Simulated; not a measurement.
# CH₃Cl₃FMoN: one molecule under many settings

How do the results and run time of CH₃Cl₃FMoN respond when the settings are drawn wide?

Computed with an electronic-structure code, Gaussian basis. Level: the settings change from run to run.

## (1) The molecule

The structure was relaxed beforehand with PBE0-D4 in a triple-zeta def2 set. Mo takes a core potential in def2 sets; no spin-orbit term is included.

SMILES `C[N]=[Mo]([F])([Cl])([Cl])[Cl]`, 10 atoms, charge 0, spin multiplicity 1.

Atoms are counted from 1 here; the program's logs count them from 0.

Bond lengths: C1–N2 1.409 Å, C1–H8 1.094 Å, C1–H9 1.094 Å, C1–H10 1.094 Å, N2–Mo3 1.669 Å, Mo3–F4 1.861 Å, Mo3–Cl5 2.295 Å, Mo3–Cl6 2.295 Å, Mo3–Cl7 2.289 Å. Angles: N2–C1–H8 109.5°, N2–C1–H9 109.4°, N2–C1–H10 109.4°, H8–C1–H9 109.6°, H8–C1–H10 109.6°, H9–C1–H10 109.3°, C1–N2–Mo3 177.7°, N2–Mo3–F4 104.9°, N2–Mo3–Cl5 102.7°, N2–Mo3–Cl6 102.7°, N2–Mo3–Cl7 101.2°, F4–Mo3–Cl5 85.7°, F4–Mo3–Cl6 85.7°, F4–Mo3–Cl7 153.9°, Cl5–Mo3–Cl6 154.5°, Cl5–Mo3–Cl7 88.7°, Cl6–Mo3–Cl7 88.7°.

## (2) PBE-QIDH/cc-pVTZ-DK

in.yaml

```yaml
crystal:
  periodic: [false, false, false]
  atoms:
    - {symbol: C, position_ang: [0.483227, -1.703332, -0.041777]}
    - {symbol: N, position_ang: [0.045739, -0.364018, -0.005783]}
    - {symbol: Mo, position_ang: [-0.408919, 1.241674, 0.034132]}
    - {symbol: F, position_ang: [-2.267304, 1.209583, 0.119462]}
    - {symbol: Cl, position_ang: [-0.693787, 1.741885, -2.187518]}
    - {symbol: Cl, position_ang: [-0.487377, 1.688093, 2.283930]}
    - {symbol: Cl, position_ang: [1.627724, 2.283411, -0.047468]}
    - {symbol: H, position_ang: [1.574127, -1.728791, -0.116059]}
    - {symbol: H, position_ang: [0.165549, -2.213626, 0.872085]}
    - {symbol: H, position_ang: [0.044121, -2.206178, -0.908202]}
basis:
  gaussian: {orbitals: cc-pVTZ-DK}
hamiltonian: {xc: {name: PBE-QIDH}}
output: {forces: true}
```

The run is started by

```sh
dft run in.yaml --threads 2 --pin off --events-out ev --progress --plain --max-ram 32768MiB --backend cuda --devices 0, --max-vram 18GiB
```

The program printed, cut to the lines that bear on the results:

```text
Functional definition: PBE-QIDH
  name "PBE-QIDH"
  cite "Brémond, Sancho-García, Pérez-Jiménez & Adamo, J. Chem. Phys. 141, 031101 (2014) doi:10.1063/1.4890314"
  cite "Perdew, Burke & Ernzerhof, Phys. Rev. Lett. 77, 3865 (1996) doi:10.1103/PhysRevLett.77.3865"
[...]
1941 factors; integrals over basis functions are off by at most 1.0e-3 eV
[...]
mean field -153087.28971347 eV, -5625.8541306781 hartree, gradient 4.6e-6 eV, S^2 0.000000; 0 other end points of the search recorded, 0 dependent functions left out
32 core orbitals not correlated: weight in the atoms' cores, before any rotation towards them, 1.000 or more for the frozen orbitals, at most 0.000 for the correlated occupied ones
reference -153087.28973285 eV, -5625.8541313903 hartree; 27, 27 occupied and 252, 252 virtual orbitals, 1941 factors
second order -56.87399281 eV of doubles, -0.00000000 eV of singles
[...]
Total energy: -153106.24773045 eV, -5626.5508249521 hartree
Relativity: scalar
Atom 0 at     0.483227    -1.703332    -0.041777 Å, force     0.103193    -0.450927    -0.007173 eV/Å
Atom 1 at     0.045739    -0.364018    -0.005783 Å, force     0.174143    -0.501510    -0.016167 eV/Å
Atom 2 at    -0.408919     1.241674     0.034132 Å, force    -0.334394     0.966335     0.027742 eV/Å
Atom 3 at    -2.267304     1.209583     0.119462 Å, force     0.154335    -0.075555    -0.007980 eV/Å
Atom 4 at    -0.693787     1.741885    -2.187518 Å, force     0.021050    -0.075238     0.076165 eV/Å
Atom 5 at    -0.487377     1.688093     2.283930 Å, force     0.014025    -0.073489    -0.079905 eV/Å
Atom 6 at     1.627724     2.283411    -0.047468 Å, force    -0.049713    -0.106328     0.001001 eV/Å
Atom 7 at     1.574127    -1.728791    -0.116059 Å, force    -0.205312     0.054164     0.013921 eV/Å
Atom 8 at     0.165549    -2.213626     0.872085 Å, force     0.050558     0.131504    -0.159570 eV/Å
Atom 9 at     0.044121    -2.206178    -0.908202 Å, force     0.072116     0.131043     0.151965 eV/Å
Dipole moment:     0.339118    -1.015949    -0.027519 e Å
```

Run time: 21 s. Hardware: 1 × H100 (card shared with other runs) with 2 threads of AMD EPYC 7R13, shared host; peak host memory 2 GiB.

Largest force 1.023 eV/Å, dipole 5.15 D.

## (3) rPW86-PBE/def2-TZVPP

This run has atoms shaken by 0.08 Å.

in.yaml

```yaml
crystal:
  periodic: [false, false, false]
  atoms:
    - {symbol: C, position_ang: [0.479709, -1.648739, -0.081855]}
    - {symbol: N, position_ang: [-0.061696, -0.400923, 0.071668]}
    - {symbol: Mo, position_ang: [-0.368633, 1.221705, 0.083491]}
    - {symbol: F, position_ang: [-2.246399, 1.108849, 0.148241]}
    - {symbol: Cl, position_ang: [-0.599462, 1.736457, -2.056248]}
    - {symbol: Cl, position_ang: [-0.418329, 1.673844, 2.362608]}
    - {symbol: Cl, position_ang: [1.600639, 2.211717, 0.105058]}
    - {symbol: H, position_ang: [1.579859, -1.746112, -0.031728]}
    - {symbol: H, position_ang: [0.167350, -2.213468, 0.930269]}
    - {symbol: H, position_ang: [0.178102, -2.299315, -0.920655]}
basis:
  gaussian: {orbitals: def2-TZVPP}
hamiltonian: {xc: {name: rPW86-PBE}}
output: {forces: true}
```

Launched as before.

The program printed, cut to the lines that bear on the results:

```text
Functional definition: rPW86-PBE
  name "rPW86-PBE"
  cite "Murray, Lee & Langreth, J. Chem. Theory Comput. 5, 2754 (2009) doi:10.1021/ct900365q"
  cite "Perdew, Burke & Ernzerhof, Phys. Rev. Lett. 77, 3865 (1996) doi:10.1103/PhysRevLett.77.3865"
  parent pbe
[...]
1849 factors; their error is unknown
[...]
mean field -44770.16210413 eV, -1645.2731110208 hartree, gradient 3.6e-5 eV, S^2 0.000000; 0 other end points of the search recorded, 0 dependent functions left out
[...]
reference -44770.16226402 eV, -1645.2731168970 hartree; 45, 45 occupied and 272, 272 virtual orbitals, 1849 factors
Total energy: -44770.16226402 eV, -1645.2731168970 hartree
Atom 0 at     0.479709    -1.648739    -0.081855 Å, force     0.265974    -3.536817     2.857312 eV/Å
Atom 1 at    -0.061696    -0.400923     0.071668 Å, force     1.313364    -1.908809    -1.020951 eV/Å
Atom 2 at    -0.368633     1.221705     0.083491 Å, force    -2.205238     1.594220     1.712703 eV/Å
Atom 3 at    -2.246399     1.108849     0.148241 Å, force    -0.829124     0.359380     0.186921 eV/Å
Atom 4 at    -0.599462     1.736457    -2.056248 Å, force    -0.269036     0.511970    -2.096330 eV/Å
Atom 5 at    -0.418329     1.673844     2.362608 Å, force    -0.352250     0.087842     0.599547 eV/Å
Atom 6 at     1.600639     2.211717     0.105058 Å, force     2.214418     0.923030    -0.160820 eV/Å
Atom 7 at     1.579859    -1.746112    -0.031728 Å, force    -0.063573     0.768240    -0.144870 eV/Å
Atom 8 at     0.167350    -2.213468     0.930269 Å, force     0.426142     0.582500    -1.927199 eV/Å
Atom 9 at     0.178102    -2.299315    -0.920655 Å, force    -0.500678     0.618444    -0.006313 eV/Å
Dipole moment:     0.404628    -0.743064    -0.218517 e Å
```

Run time: 17 s. Hardware: 1 × H100 (card shared with other runs) with 2 threads of AMD EPYC 7R13, shared host; peak host memory 0.91 GiB.

Largest force 4.555 eV/Å, dipole 4.20 D.

## (4) BLYP/ANO-RCC-VTZP

Set apart from the defaults: atoms shaken by 0.08 Å.

in.yaml

```yaml
crystal:
  periodic: [false, false, false]
  atoms:
    - {symbol: C, position_ang: [0.471781, -1.676708, -0.022866]}
    - {symbol: N, position_ang: [-0.064613, -0.367286, -0.016976]}
    - {symbol: Mo, position_ang: [-0.301697, 1.275170, -0.059408]}
    - {symbol: F, position_ang: [-2.220882, 1.234954, 0.089721]}
    - {symbol: Cl, position_ang: [-0.732249, 1.714841, -2.179171]}
    - {symbol: Cl, position_ang: [-0.446517, 1.616714, 2.213234]}
    - {symbol: Cl, position_ang: [1.690379, 2.355554, -0.088970]}
    - {symbol: H, position_ang: [1.631728, -1.739236, -0.097168]}
    - {symbol: H, position_ang: [0.200283, -2.214052, 0.985036]}
    - {symbol: H, position_ang: [0.078536, -2.171585, -0.854206]}
basis:
  gaussian: {orbitals: ANO-RCC-VTZP}
hamiltonian: {xc: {name: BLYP}}
```

Launched as before.

The program printed:

```text
Functional definition: BLYP
  name "BLYP"
  cite "Becke, Phys. Rev. A 38, 3098 (1988) doi:10.1103/PhysRevA.38.3098"
  cite "Lee, Yang & Parr, Phys. Rev. B 37, 785 (1988) doi:10.1103/PhysRevB.37.785"
  parameter beta = 0.0042
  parameter a = 0.04918
  parameter b = 0.132
  parameter c = 0.2533
  parameter d = 0.349
  exchange = b88_x(beta = beta)
  correlation = lyp_c(a = a, b = b, c = c, d = d)
2416 factors; their error is unknown
mean field evaluation 1: about -153136.3497 eV, gradient 1.0e2 eV
mean field evaluation 2: about -152828.1273 eV, gradient 3.8e2 eV
mean field evaluation 4: about -153134.8685 eV, gradient 1.1e2 eV
mean field evaluation 8: about -153156.1878 eV, gradient 2.4e0 eV
mean field evaluation 16: about -153156.1602 eV, gradient 7.7e-2 eV
mean field -153156.16019829 eV, -5628.3850743133 hartree, gradient 4.5e-5 eV, S^2 0.000000; 0 other end points of the search recorded, 0 dependent functions left out
reference -153156.16065091 eV, -5628.3850909467 hartree; 59, 59 occupied and 243, 243 virtual orbitals, 2416 factors
Total energy: -153156.16065091 eV, -5628.3850909467 hartree
Relativity: scalar
```

It took 14 s on 1 × H100 (card shared with other runs) with 2 threads of AMD EPYC 7R13, shared host; peak host memory 1.1 GiB.

## (5) rPW86-PBE/def2-mTZVPP

This run has multiplicity 3, finite nuclei.

in.yaml

```yaml
crystal:
  periodic: [false, false, false]
  atoms:
    - {symbol: C, position_ang: [0.483227, -1.703332, -0.041777]}
    - {symbol: N, position_ang: [0.045739, -0.364018, -0.005783]}
    - {symbol: Mo, position_ang: [-0.408919, 1.241674, 0.034132]}
    - {symbol: F, position_ang: [-2.267304, 1.209583, 0.119462]}
    - {symbol: Cl, position_ang: [-0.693787, 1.741885, -2.187518]}
    - {symbol: Cl, position_ang: [-0.487377, 1.688093, 2.283930]}
    - {symbol: Cl, position_ang: [1.627724, 2.283411, -0.047468]}
    - {symbol: H, position_ang: [1.574127, -1.728791, -0.116059]}
    - {symbol: H, position_ang: [0.165549, -2.213626, 0.872085]}
    - {symbol: H, position_ang: [0.044121, -2.206178, -0.908202]}
basis:
  gaussian: {orbitals: def2-mTZVPP, nuclear_model: gaussian}
magnetization: {spin_polarized: true, initial_magnetization: 2}
hamiltonian: {xc: {name: rPW86-PBE}}
output: {forces: true}
```

The run is started by

```sh
dft run in.yaml --threads 2 --pin off --events-out ev --progress --plain --max-ram 32768MiB --backend cpu
```

The program printed, cut to the lines that bear on the results:

```text
Functional definition: rPW86-PBE
  name "rPW86-PBE"
  cite "Murray, Lee & Langreth, J. Chem. Theory Comput. 5, 2754 (2009) doi:10.1021/ct900365q"
  cite "Perdew, Burke & Ernzerhof, Phys. Rev. Lett. 77, 3865 (1996) doi:10.1103/PhysRevLett.77.3865"
  parent pbe
[...]
1745 factors; their error is unknown
[...]
mean field -44767.55680297 eV, -1645.1773679691 hartree, gradient 3.0e-6 eV, S^2 2.004171; 10 other end points of the search recorded, 0 dependent functions left out
[...]
reference -44767.55695115 eV, -1645.1773734147 hartree; 46, 44 occupied and 150, 152 virtual orbitals, 1745 factors
Total energy: -44767.55695115 eV, -1645.1773734147 hartree
Atom 0 at     0.483227    -1.703332    -0.041777 Å, force     0.100697    -0.149539    -0.011147 eV/Å
Atom 1 at     0.045739    -0.364018    -0.005783 Å, force     0.850339    -2.724499    -0.071154 eV/Å
Atom 2 at    -0.408919     1.241674     0.034132 Å, force    -0.152562     0.807919     0.018025 eV/Å
Atom 3 at    -2.267304     1.209583     0.119462 Å, force    -2.647316     0.195633     0.124161 eV/Å
Atom 4 at    -0.693787     1.741885    -2.187518 Å, force    -0.022573     0.604013    -1.761541 eV/Å
Atom 5 at    -0.487377     1.688093     2.283930 Å, force     0.140329     0.561307     1.769621 eV/Å
Atom 6 at     1.627724     2.283411    -0.047468 Å, force     1.652767     1.155120    -0.062978 eV/Å
Atom 7 at     1.574127    -1.728791    -0.116059 Å, force     0.190276    -0.103661    -0.012197 eV/Å
Atom 8 at     0.165549    -2.213626     0.872085 Å, force    -0.046976    -0.173356     0.132274 eV/Å
Atom 9 at     0.044121    -2.206178    -0.908202 Å, force    -0.064982    -0.172938    -0.125065 eV/Å
Dipole moment:     0.396996    -0.714850    -0.026566 e Å
```

It took 70 s on 2 threads of AMD EPYC 7R13, shared host; peak memory 0.92 GiB.

Largest force 2.855 eV/Å, dipole 3.93 D, ⟨S²⟩ 2.004.

(Part 1 of 2 ends here.)
